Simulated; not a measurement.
# Si2W: structure types compared

2 trial structures of Si2W are relaxed, then compared.

Method: DFT PBE, scalar-relativistic, plane waves, PAW.

## 1. The starting structure

It takes space group I4/mmm (No. 139, tetragonal). Conventional cell: a = 3.212 Å, b = 3.212 Å, c = 7.880 Å, α = 90.00°, β = 90.00°, γ = 90.00°. Around Si (site symmetry 4mm) lie 5 Si at 2.62 to 2.63 Å and 5 W at 2.62 Å. W (site symmetry 4/mmm) has 10 Si at 2.62 Å as nearest neighbours.

As a file:

```xyz
3
Lattice="-1.6060 1.6060 3.9400 1.6060 -1.6060 3.9400 1.6060 1.6060 -3.9400" Properties=species:S:1:pos:R:3 pbc="T T T"
Si    0.0000    0.0000    2.6240
Si    0.0000    0.0000    5.2560
W     0.0000    0.0000    0.0000
```

This is candidate A: structure reported for this formula (I4/mmm, No. 139).

## 2. Probe: one point at the start (candidate A)

Contents of input.yaml:

```yaml
crystal:
  lattice:
    - [-1.606, 1.606, 3.94]
    - [1.606, -1.606, 3.94]
    - [1.606, 1.606, -3.94]
  atoms:
    - { symbol: Si, position: [0.333, 0.333, 0.0] }
    - { symbol: Si, position: [0.667, 0.667, 0.0] }
    - { symbol: W, position: [0.0, 0.0, 0.0] }
basis:
  ecutwfc: 420
kpoints:
  mp_grid: { grid: [8, 8, 8] }
hamiltonian:
  xc: pbe
scf:
  occupations: { method: gaussian, width: 0.1 }
  lower_state_search: "off"
output:
  forces: true
  stress: true
  eigenvalues: true
```

The run is started by

```bash
dft run input.yaml --threads 1 --pin off --max-ram 2560MiB --backend cpu --events-out ev --progress --plain --runs-dir out
```

The log of the run (excerpt; [...] marks lines left out):

```text
[...]
SCF converged after 6 iterations
Free energy (F): -11657.454842 eV
[...]
E sigma→0 (E₀):  -11657.453684 eV
Entropy (-TS):   -0.002316 eV (-0.772 meV/atom)
Fermi energy:    16.565260 eV
[...]
--- Forces (eV/Å), atoms counted from 1 ---
  atom   1  Si     0.00000000     0.00000000     0.24994377
  atom   2  Si    -0.00000000     0.00000000    -0.24994377
  atom   3  W     -0.00000000     0.00000000     0.00000000
[...]
--- Stress (GPa, compression-positive) ---
        2.663511      -0.000000       0.000000
       -0.000000       2.663511      -0.000000
        0.000000      -0.000000      -0.274934
  P = ⅓ Tr σ = 1.6840 GPa (16.840 kbar)
--- Band table (eV; the first three rows and the last of 59) ---
  k-point 0: bands = ["-57.1357", "-21.4504", "-21.3971", "-21.3971", "2.6012", "9.8591", "12.8185", "13.3884", "13.8173", "13.8173", "17.3470", "19.3421", "19.5439", "19.8578", "19.8578"]
[...]
```

It took 1.1 s on 1 thread of Intel Xeon 6975P-C (Granite Rapids), shared host; peak memory 0.35 GiB.

From the probe: pressure 1.7 GPa, largest force 0.25 eV/Å, gap on this mesh none (metal). The gap decides the next run's mesh: 20×20×20 points.

## 3. Full relaxation (candidate A)

Changes to input.yaml since step 2:

```diff
@@ -12,3 +12,3 @@
 kpoints:
-  mp_grid: { grid: [8, 8, 8] }
+  mp_grid: { grid: [20, 20, 20] }
 hamiltonian:
@@ -17,3 +17,2 @@
   occupations: { method: gaussian, width: 0.1 }
-  lower_state_search: "off"
 output:
@@ -22 +21,6 @@
   eigenvalues: true
+relax:
+  adjacent_minimum: "off"
+  f_tol: 0.01
+  max_steps: 80
+  cell: { stress_tol: 0.05 }
```

The run is started by

```bash
dft run input.yaml --threads 1 --pin off --max-ram 2560MiB --backend cpu --events-out ev --progress --plain --runs-dir out
```

The log of the run:

```text
Warning: RAYON_NUM_THREADS=1 ignored (pool sized by the plan → 1); use --threads N
basis.fft_grid_basis auto: the FFT boxes are laid along the combinations [[1, 0, 1], [0, 1, 1], [0, 0, 1]] of the cell's own vectors, 3.212, 3.212 and 4.548 Å long. The dense box has 24×24×32 points. Along the cell's own vectors, as sized, it would have 32×32×32, 1.78 times as many. Of the 16 symmetry operations that the crystal satisfies within crystal.symmetry.tolerance (time reversal apart; of a slab, those that keep its plane) the dense box along the cell's own vectors carries 16, and the one as laid loses 12 of those. basis.fft_grid_basis: typed keeps the cell's own vectors: state it where this run's energies or levels are differenced outside the engine with another run's, or held beside a run that keeps those vectors.
Engine: dft, x86_64-unknown-linux-gnu
Pseudopotentials: kind: paw
Pseudopotential: Si, paw, valence charge 4, recommended cutoff 420 eV (normal), Si.paw
Pseudopotential: W, paw, valence charge 14, recommended cutoff 420 eV (normal), W.paw
Functional definition: PBE
  parameter kappa = 0.804
  parameter beta = 0.06672455060314922
  exchange = pbe_x(kappa = kappa, mu = beta*pi^2/3)
  correlation = pbe_c(beta = beta)
Crystal: 3 atoms, lattice volume = 40.649 Å³
Basis set: ecut = 420 eV, 793 PW (Γ), FFT grids on a1+a3, a2+a3, a3, exchange–correlation on 48×48×64 points (8 copies of the dense FFT grid, shifted against one another)
Bands: 15, of which v1, the nominal top of the filled ones, is band 11 counted from 1 (10 counted from 0)
Symmetry: 16 space group operations
Space group: I4/mmm (ITA 139), of the structure as read, at distance tolerance 3.4e-5 Å
k-points: 641 of 8000
Non-local potential: Si, projectors of the file, l = 0: 2, l = 1: 2, l = 2: 2
Non-local potential: W, projectors of the file, l = 0: 3, l = 1: 2, l = 2: 2, l = 3: 1
PAW form: soft (Blöchl's): semilocal exchange-correlation on the pseudo side does not see the compensation charge
PAW one-centre angular grid: Si, 110 points (default); XC on 64 Gauss nodes
PAW one-centre angular grid: W, 590 points (default); XC on 64 Gauss nodes
Initial density: superposition of atomic densities (neutral atoms: chi_scale 0, normalization atom), corrected by the library's trained network
Initial wavefunctions: pseudopotential atomic-orbital guess
Functional: x = pbe(κ = 0.804, μ = 0.2195149727645171), c = pbe(β = 0.06672455060314922)
SCF iter   1: F=—  HF=-11657.454906 eV  |F-HF|=—  |Δ(HF+E_count)|=         —  Δρ=3.38e-3  dr2=2.10e-3  ethr=1.77e-3  ⟨swp⟩=5.0  Hψ=55575  notcnv=0
preconditioner: auto → Kerker (q_TF=auto, 2.463 Å⁻¹)  [metal: Δε(μ)=0.029 eV  Ē_g=8.079 eV  σ=0.100 eV  W_gap=0.16  n_scr=10 (ndim 8)  ℏωp=21.8 eV  f_vac=0.000  D(μ)=0.27/eV (n_scr^D=0)]
SCF iter   2: F=—  HF=-11657.455208 eV  |F-HF|=—  |Δ(HF+E_count)|=   3.02e-4  Δρ=1.94e-3  dr2=8.33e-4  ethr=9.53e-6  ⟨swp⟩=1.0  Hψ=14777  notcnv=0
SCF iter   3: F=—  HF=-11657.455298 eV  |F-HF|=—  |Δ(HF+E_count)|=   9.01e-5  Δρ=1.96e-4  dr2=1.96e-5  ethr=3.79e-6  ⟨swp⟩=2.3  Hψ=13306  notcnv=0
SCF iter   4: F=—  HF=-11657.455292 eV  |F-HF|=—  |Δ(HF+E_count)|=   6.51e-6  Δρ=8.31e-5  dr2=1.77e-6  ethr=8.92e-8  ⟨swp⟩=2.3  Hψ=13533  notcnv=0
iter 5 did not close the SCF: its close was put off for the readings that it lacked (scf_convergence_deferred on its scf_iter line)
SCF iter   5: F=-11657.455292 eV  HF=-11657.455292 eV  |F-HF|=5.72e-8  |Δ(HF+E_count)|=   9.50e-8  Δρ=1.30e-5  dr2=9.92e-8  ethr=8.04e-9  ⟨swp⟩=2.1  Hψ=13400  notcnv=0
SCF iter   6: F=-11657.455292 eV  HF=-11657.455292 eV  |F-HF|=1.40e-9  |Δ(HF+E_count)|=   1.19e-8  Δρ=2.65e-6  dr2=3.17e-9  ethr=4.51e-10  ⟨swp⟩=2.5  Hψ=33743  notcnv=0
SCF 1 converged in 6 iterations: F = -11657.455292 eV  dr2 = 3.17e-9
relax step   1: F+E_penalty+E_count = -11657.45529206 eV  Δ(F+E_penalty+E_count) = +0.000e0 eV  max|allowed force component| = 2.203e-1 eV/Å  Δτ_max = 0.0000 Å  P = +1.663 GPa  Ω = 40.649 Å³  (6 SCF iters, dr2 threshold 1.00e-7 eV, accepted)
Crystal: 3 atoms, lattice volume = 41.133 Å³
Basis set: ecut = 420 eV, 833 PW (Γ), FFT grids on a1+a3, a2+a3, a3, exchange–correlation on 48×48×64 points (8 copies of the dense FFT grid, shifted against one another)
Initial density: handed on by an earlier stage of this run
Initial wavefunctions: those handed on with the density
iter 1 solved again at ethr=1.26e-6 eV; its pass at ethr=3.10e-3 eV (dr2=2.78e-4 eV) is discarded
SCF iter   1: F=—  HF=-11657.460397 eV  |F-HF|=—  |Δ(HF+E_count)|=         —  Δρ=1.24e-3  dr2=4.04e-4  ethr=1.26e-6  ⟨swp⟩=2.7  Hψ=63134  notcnv=0
preconditioner: auto → Kerker (q_TF=auto, 2.458 Å⁻¹)  [metal: Δε(μ)=0.006 eV  Ē_g=8.006 eV  σ=0.100 eV  W_gap=0.03  n_scr=10 (ndim 8)  ℏωp=21.7 eV  f_vac=0.000  D(μ)=0.24/eV (n_scr^D=0)]
SCF iter   2: F=—  HF=-11657.460291 eV  |F-HF|=—  |Δ(HF+E_count)|=   1.05e-4  Δρ=6.99e-4  dr2=1.37e-4  ethr=1.26e-6  ⟨swp⟩=1.0  Hψ=9615  notcnv=0
SCF iter   3: F=—  HF=-11657.460239 eV  |F-HF|=—  |Δ(HF+E_count)|=   5.27e-5  Δρ=6.95e-5  dr2=1.74e-6  ethr=6.22e-7  ⟨swp⟩=2.3  Hψ=16658  notcnv=0
SCF iter   4: F=-11657.460238 eV  HF=-11657.460238 eV  |F-HF|=5.93e-8  |Δ(HF+E_count)|=   5.26e-7  Δρ=1.31e-5  dr2=8.24e-8  ethr=1.36e-9  ⟨swp⟩=5.9  Hψ=43843  notcnv=0
SCF 2 converged in 4 iterations: F = -11657.460238 eV  dr2 = 8.24e-8
relax step   2: F+E_penalty+E_count = -11657.46023800 eV  Δ(F+E_penalty+E_count) = -4.946e-3 eV  max|allowed force component| = 5.757e-2 eV/Å  Δτ_max = 0.0099 Å  P = -0.578 GPa  Ω = 41.133 Å³  energy of the carried Pulay correction = -1.460e-4 eV  (4 SCF iters, dr2 threshold 3.00e-7 eV, accepted)
Crystal: 3 atoms, lattice volume = 41.023 Å³
iter 1 solved again at ethr=3.28e-7 eV; its pass at ethr=3.10e-3 eV (dr2=7.21e-5 eV) is discarded
SCF iter   1: F=—  HF=-11657.461324 eV  |F-HF|=—  |Δ(HF+E_count)|=         —  Δρ=4.46e-4  dr2=1.22e-4  ethr=3.28e-7  ⟨swp⟩=2.2  Hψ=57863  notcnv=0
eigensolver tolerance schedule calibrated: the retry pair's looser diagonalisation under-reported the residual by θ = 0.41 (0.10/decade); ethr = c·dr2/N_el runs at the constant in force after the calibration composes with the one it found (an armed cap, an earlier calibration), c = 9.5e-2
preconditioner: auto → Kerker (q_TF=auto, 2.459 Å⁻¹)  [metal: Δε(μ)=0.005 eV  Ē_g=8.022 eV  σ=0.100 eV  W_gap=0.03  n_scr=10 (ndim 8)  ℏωp=21.7 eV  f_vac=0.000  D(μ)=0.24/eV (n_scr^D=0)]
SCF iter   2: F=—  HF=-11657.461292 eV  |F-HF|=—  |Δ(HF+E_count)|=   3.19e-5  Δρ=2.50e-4  dr2=3.99e-5  ethr=3.28e-7  ⟨swp⟩=1.9  Hψ=12444  notcnv=0
SCF iter   3: F=—  HF=-11657.461277 eV  |F-HF|=—  |Δ(HF+E_count)|=   1.49e-5  Δρ=3.38e-5  dr2=1.02e-6  ethr=1.73e-7  ⟨swp⟩=2.4  Hψ=14163  notcnv=0
SCF iter   4: F=-11657.461276 eV  HF=-11657.461276 eV  |F-HF|=1.83e-8  |Δ(HF+E_count)|=   3.16e-7  Δρ=1.13e-5  dr2=4.20e-8  ethr=1.30e-9  ⟨swp⟩=5.9  Hψ=43555  notcnv=0
SCF 3 converged in 4 iterations: F = -11657.461276 eV  dr2 = 4.20e-8
relax step   3: F+E_penalty+E_count = -11657.46127635 eV  Δ(F+E_penalty+E_count) = -1.038e-3 eV  max|allowed force component| = 3.957e-2 eV/Å  Δτ_max = 0.0006 Å  P = -0.059 GPa  Ω = 41.023 Å³  energy of the carried Pulay correction = -1.130e-4 eV  (4 SCF iters, dr2 threshold 3.00e-7 eV, accepted)
Crystal: 3 atoms, lattice volume = 41.013 Å³
iter 1 solved again at ethr=9.91e-8 eV; its pass at ethr=3.10e-3 eV (dr2=2.18e-5 eV) is discarded
SCF iter   1: F=—  HF=-11657.461391 eV  |F-HF|=—  |Δ(HF+E_count)|=         —  Δρ=1.71e-4  dr2=2.69e-5  ethr=9.91e-8  ⟨swp⟩=2.0  Hψ=57461  notcnv=0
preconditioner: auto → Kerker (q_TF=auto, 2.459 Å⁻¹)  [metal: Δε(μ)=0.004 eV  Ē_g=8.024 eV  σ=0.100 eV  W_gap=0.03  n_scr=10 (ndim 8)  ℏωp=21.7 eV  f_vac=0.000  D(μ)=0.24/eV (n_scr^D=0)]
SCF iter   2: F=—  HF=-11657.461381 eV  |F-HF|=—  |Δ(HF+E_count)|=   9.50e-6  Δρ=9.70e-5  dr2=8.45e-6  ethr=9.91e-8  ⟨swp⟩=1.1  Hψ=9901  notcnv=0
SCF iter   3: F=—  HF=-11657.461378 eV  |F-HF|=—  |Δ(HF+E_count)|=   2.95e-6  Δρ=2.17e-5  dr2=5.27e-7  ethr=3.84e-8  ⟨swp⟩=2.3  Hψ=13246  notcnv=0
SCF iter   4: F=-11657.461378 eV  HF=-11657.461378 eV  |F-HF|=4.05e-9  |Δ(HF+E_count)|=   1.60e-7  Δρ=5.45e-6  dr2=1.00e-8  ethr=4.45e-10  ⟨swp⟩=5.1  Hψ=34141  notcnv=0
SCF 4 converged in 4 iterations: F = -11657.461378 eV  dr2 = 1.00e-8
relax step   4: F+E_penalty+E_count = -11657.46137819 eV  Δ(F+E_penalty+E_count) = -1.018e-4 eV  max|allowed force component| = 9.130e-3 eV/Å  Δτ_max = 0.0015 Å  P = +0.012 GPa  Ω = 41.013 Å³  energy of the carried Pulay correction = -1.098e-4 eV  (4 SCF iters, dr2 threshold 9.79e-8 eV, accepted)
Initial wavefunctions: pseudopotential atomic-orbital guess (no wavefunctions were taken with the density)
iter 1 solved again at ethr=1.33e-8 eV; its pass at ethr=3.10e-3 eV (dr2=2.93e-6 eV) is discarded
SCF iter   1: F=—  HF=-11657.461499 eV  |F-HF|=—  |Δ(HF+E_count)|=         —  Δρ=2.88e-5  dr2=3.01e-8  ethr=1.33e-8  ⟨swp⟩=3.1  Hψ=84792  notcnv=0
preconditioner: auto → Kerker (q_TF=auto, 2.459 Å⁻¹)  [metal: Δε(μ)=0.004 eV  Ē_g=8.025 eV  σ=0.100 eV  W_gap=0.02  n_scr=10 (ndim 8)  ℏωp=21.7 eV  f_vac=0.000  D(μ)=0.24/eV (n_scr^D=0)]
SCF iter   2: F=—  HF=-11657.461495 eV  |F-HF|=—  |Δ(HF+E_count)|=   3.86e-6  Δρ=1.50e-5  dr2=9.87e-9  ethr=1.37e-10  ⟨swp⟩=2.1  Hψ=14081  notcnv=0
SCF iter   3: F=—  HF=-11657.461496 eV  |F-HF|=—  |Δ(HF+E_count)|=   9.86e-8  Δρ=9.47e-7  dr2=3.83e-10  ethr=4.49e-11  ⟨swp⟩=2.0  Hψ=16681  notcnv=0
SCF iter   4: F=—  HF=-11657.461496 eV  |F-HF|=—  |Δ(HF+E_count)|=  4.91e-11  Δρ=3.96e-7  dr2=4.51e-11  ethr=1.74e-12  ⟨swp⟩=2.4  Hψ=13191  notcnv=0
SCF iter   5: F=-11657.461496 eV  HF=-11657.461496 eV  |F-HF|=7.28e-12  |Δ(HF+E_count)|=  2.91e-11  Δρ=7.13e-8  dr2=3.01e-12  ethr=1.00e-12  ⟨swp⟩=5.9  Hψ=39559  notcnv=0
SCF 5 converged in 5 iterations: F = -11657.461496 eV  dr2 = 3.01e-12
relax step   5: F+E_penalty+E_count = -11657.46149559 eV  Δ(F+E_penalty+E_count) = -1.174e-4 eV  max|allowed force component| = 9.139e-3 eV/Å  Δτ_max = 0.0000 Å  P = +0.015 GPa  Ω = 41.013 Å³  stress off target by 1.89e-2 GPa  SCF on the basis re-selected at this cell (its energy is not comparable with the rows above)  (5 SCF iters)
basis re-selected at this cell: Δ(F+E_penalty+E_count) = -1.174e-4 eV, ΔP = +0.003 GPa vs the last step (what re-selecting the basis moved, of the pressure what is left beyond the Pulay correction that the steps carried, after the strain that the cell walked since its last selection, with what the two solves' SCF thresholds leave and, on support functions, any second-order correction that the steps lacked; it is no measure of the basis error at this ecutwfc). This SCF's stress stands 1.89e-2 GPa from its target on what of the cell is left free (relax.cell.stress_tol is 5.00e-2 GPa) and its largest allowed force component is 9.14e-3 eV/Å (relax.f_tol is 1.00e-2 eV/Å): within both
SCF converged after 5 iterations
Free energy (F): -11657.461496 eV
Harris-Foulkes:  -11657.461496 eV  (|F-HF|=7.28e-12)
Internal energy: -11657.460302 eV  (E = F + TS)
E sigma→0 (E₀):  -11657.460899 eV
Entropy (-TS):   -0.001194 eV (-0.398 meV/atom)
Fermi energy:    16.464593 eV
--- Per-component energies (eV) ---
  E_band       = -85.596197
  E_kinetic    = 540.152269
  E_local      = -955.889869  (includes V_loc(G=0)·N_el)
  E_nonlocal   = 50.493616
  E_hartree    = 374.108759
  E_xc         = -381.518977
  E_vxc        = -338.055747  (∫ρ·V_xc dr)
  E_paw        = -9588.250931  (= ΣΔE_a)
  E_vpaw       = -130.513870  (= ΣTr[D̂ρ^β])
  E_aug_tail   = -0.000070  (compensation charges beyond the density's cutoff)
  E_ewald      = -1696.555098
  E_smearing   = -0.001194  (= −TS)
  E_closure    = 0.000000  (closes the sum)
  Σ components = -11657.461496   (vs F -11657.461496, Δ=0.00e0)
--- Forces (eV/Å), atoms counted from 1 ---
  atom   1  Si     0.00000000     0.00000000     0.00913893
  atom   2  Si     0.00000000     0.00000000    -0.00913893
  atom   3  W     -0.00000000     0.00000000    -0.00000000
  max |Σ_I F_I| component: 1.77e-30 eV/Å
--- Stress (GPa, compression-positive) ---
        0.018869      -0.000000      -0.000000
       -0.000000       0.018869       0.000000
       -0.000000       0.000000       0.006929
  P = ⅓ Tr σ = 0.0149 GPa (0.149 kbar)
--- Band table (eV; the first three rows and the last of 641) ---
  k-point 0: bands = ["-57.3320", "-21.6219", "-21.6022", "-21.6022", "2.5200", "9.7210", "12.7238", "13.2271", "13.6697", "13.6697", "17.0823", "19.1332", "19.4574", "19.5207", "19.5207"]
  k-point 1: bands = ["-57.3316", "-21.6209", "-21.6072", "-21.6066", "2.6002", "9.7943", "12.4346", "13.2435", "13.4596", "13.9738", "16.6652", "19.0082", "19.5809", "19.5978", "19.7018"]
  k-point 2: bands = ["-57.3306", "-21.6213", "-21.6192", "-21.6182", "2.8380", "10.0045", "11.9707", "12.9389", "13.2956", "14.4392", "15.7198", "18.8067", "19.7434", "19.7698", "20.2265"]
  k-point 640: bands = ["-57.3318", "-21.6378", "-21.6034", "-21.6034", "4.7521", "5.5524", "12.7186", "13.9340", "15.6342", "15.6342", "15.9860", "15.9860", "17.2550", "20.9214", "21.2026"]
--- Relaxed structure (4 steps of the walk, 4 accepted, 1 SCFs on fresh bases) ---
  F+E_penalty+E_count = -11657.46149559 eV   max|allowed force component| = 9.139e-3 eV/Å   (the final SCF, on the basis selected at the relaxed cell)
  cell:  # Å, volume = 41.0126 Å³
    - [-1.6145193394528727, 1.6145193394528727, 3.933427701414787]
    - [1.6145193394528727, -1.6145193394528727, 3.933427701414787]
    - [1.6145193394528727, 1.6145193394528727, -3.933427701414787]
  atoms:
    - { symbol: Si, position: [0.33452715750869794, 0.33452715750869794, 1.2382029543406398e-34] }
    - { symbol: Si, position: [0.6654728424913021, 0.6654728424913021, 2.1744014026137765e-34] }
    - { symbol: W, position: [-1.8345214424458656e-20, -1.834521442445852e-20, 6.9016986708304e-35] }
```

It took 52 s on 1 thread of Intel Xeon 6975P-C (Granite Rapids), shared host; peak memory 0.67 GiB.

Relaxation path:

```csv
step,energy from step 1 (eV/cell),largest force component (eV/Å),pressure (GPa),volume (Å³)
1,0.0000,0.2203,1.66,40.65
2,-0.0049,0.0576,-0.58,41.13
3,-0.0060,0.0396,-0.06,41.02
4,-0.0061,0.0091,0.01,41.01
5,-0.0062,0.0091,0.01,41.01
```

Step 1 is the start. Step 5 repeats the geometry before it on a plane-wave basis chosen anew for that cell, so its energy need not be comparable with the rows above.

Lengths and angles in the start's conventional setting:

|  | before | after | change |
| --- | --- | --- | --- |
| a (Å) | 3.212 | 3.229 | +0.5 % |
| b (Å) | 3.212 | 3.229 | +0.5 % |
| c (Å) | 7.880 | 7.867 | -0.2 % |
| volume (Å³/atom) | 13.55 | 13.67 | +0.9 % |
| shortest distance (Å) | 2.621 | 2.604 | -0.7 % |
| space group (0.01 Å) | I4/mmm | I4/mmm | same |

The run keeps the 16 symmetry operations of the start, so it could not have lowered the symmetry.

## 4. Changed: xc rpbe, chi_scale 0.3, ecutwfc left out

Changes to input.yaml since step 3:

```diff
@@ -9,4 +9,2 @@
     - { symbol: W, position: [0.0, 0.0, 0.0] }
-basis:
-  ecutwfc: 420
 kpoints:
@@ -14,9 +12,10 @@
 hamiltonian:
-  xc: pbe
+  xc: rpbe
 scf:
   occupations: { method: gaussian, width: 0.1 }
+  initial_density: { chi_scale: 0.3 }
 output:
   forces: true
+  eigenvalues: true
   stress: true
-  eigenvalues: true
 relax:
```

The run is started by

```bash
dft run input.yaml --threads 1 --pin off --max-ram 2560MiB --backend cpu --events-out ev --progress --plain --runs-dir out
```

The log of the run (excerpt; [...] marks lines left out):

```text
Warning: RAYON_NUM_THREADS=1 ignored (pool sized by the plan → 1); use --threads N
[...]
[... 3 set-up lines as earlier in the session ...]
Functional definition: RPBE
[...]
Crystal: 3 atoms, lattice volume = 40.649 Å³
Basis set: ecut = 420 eV, 793 PW (Γ), FFT grids on a1+a3, a2+a3, a3, exchange–correlation on 48×48×64 points (8 copies of the dense FFT grid, shifted against one another)
Bands: 15, of which v1, the nominal top of the filled ones, is band 11 counted from 1 (10 counted from 0)
[... 2 set-up lines as earlier in the session ...]
k-points: 641 of 8000
[...]
       -0.000000      -0.000000      -0.001475
  P = ⅓ Tr σ = 0.0033 GPa (0.033 kbar)
--- Band table (eV; the first three rows and the last of 641) ---
  k-point 0: bands = ["-57.5208", "-21.7948", "-21.7843", "-21.7843", "2.4717", "9.6473", "12.5904", "13.1517", "13.5580", "13.5580", "16.9288", "18.9473", "19.3233", "19.3383", "19.3383"]
[...]
--- Relaxed structure (6 steps of the walk, 6 accepted, 1 SCFs on fresh bases) ---
  F+E_penalty+E_count = -11676.27973422 eV   max|allowed force component| = 1.111e-4 eV/Å   (the final SCF, on the basis selected at the relaxed cell)
  cell:  # Å, volume = 41.5279 Å³
    - [-1.6215081555660458, 1.6215081555660458, 3.948591510404851]
    - [1.6215081555660458, -1.6215081555660458, 3.948591510404851]
    - [1.6215081555660458, 1.6215081555660458, -3.948591510404851]
  atoms:
    - { symbol: Si, position: [0.33456620377771645, 0.33456620377771645, -1.8021393304414074e-34] }
    - { symbol: Si, position: [0.665433796222283, 0.665433796222283, -3.5382744777673663e-34] }
    - { symbol: W, position: [-1.1093121847289818e-19, -1.1093121847289804e-19, 1.848780820421537e-34] }
```

Run time: 70 s. Hardware: 1 thread of Intel Xeon 6975P-C (Granite Rapids), shared host; peak memory 0.66 GiB.

| run | ending | energy change | pressure (GPa) | gap (eV) | force (eV/Å) | cycles | time |
| --- | --- | --- | --- | --- | --- | --- | --- |
| step 3 | converged | - | 0.0 | 0.00 | 0.01 | - | 52 s |
| variant | converged | not comparable | 0.0 | 0.00 | 0.00 | - | 70 s |

After a change of functional the difference of the totals has no physical meaning; the final volume goes from 41.01 to 41.53 Å³.

## 5. Candidate B: structure listed in a database for this formula (P6_222, No. 180)

The structure is hexagonal, space group P6_222 (No. 180). Conventional cell: a = 4.617 Å, b = 4.617 Å, c = 6.653 Å, α = 90.00°, β = 90.00°, γ = 120.00°. Si (site symmetry 2) has 5 Si at 2.57 to 2.69 Å and 5 W at 2.59 to 2.69 Å as nearest neighbours. Around W (site symmetry 222) lie 10 Si at 2.59 to 2.69 Å.

```
CELL_PARAMETERS angstrom
4.61685 0.00000 0.00000
-2.30843 3.99831 0.00000
0.00000 0.00000 6.65322
ATOMIC_POSITIONS crystal
Si 0.83637 0.67275 0.50000
Si 0.16363 0.83637 0.83333
Si 0.67275 0.83637 0.16667
Si 0.16363 0.32725 0.50000
Si 0.83637 0.16363 0.83333
Si 0.32725 0.16363 0.16667
W 0.00000 0.50000 0.16667
W 0.50000 0.50000 0.83333
W 0.50000 0.00000 0.50000
```

(Continued in part 2 of 2.)
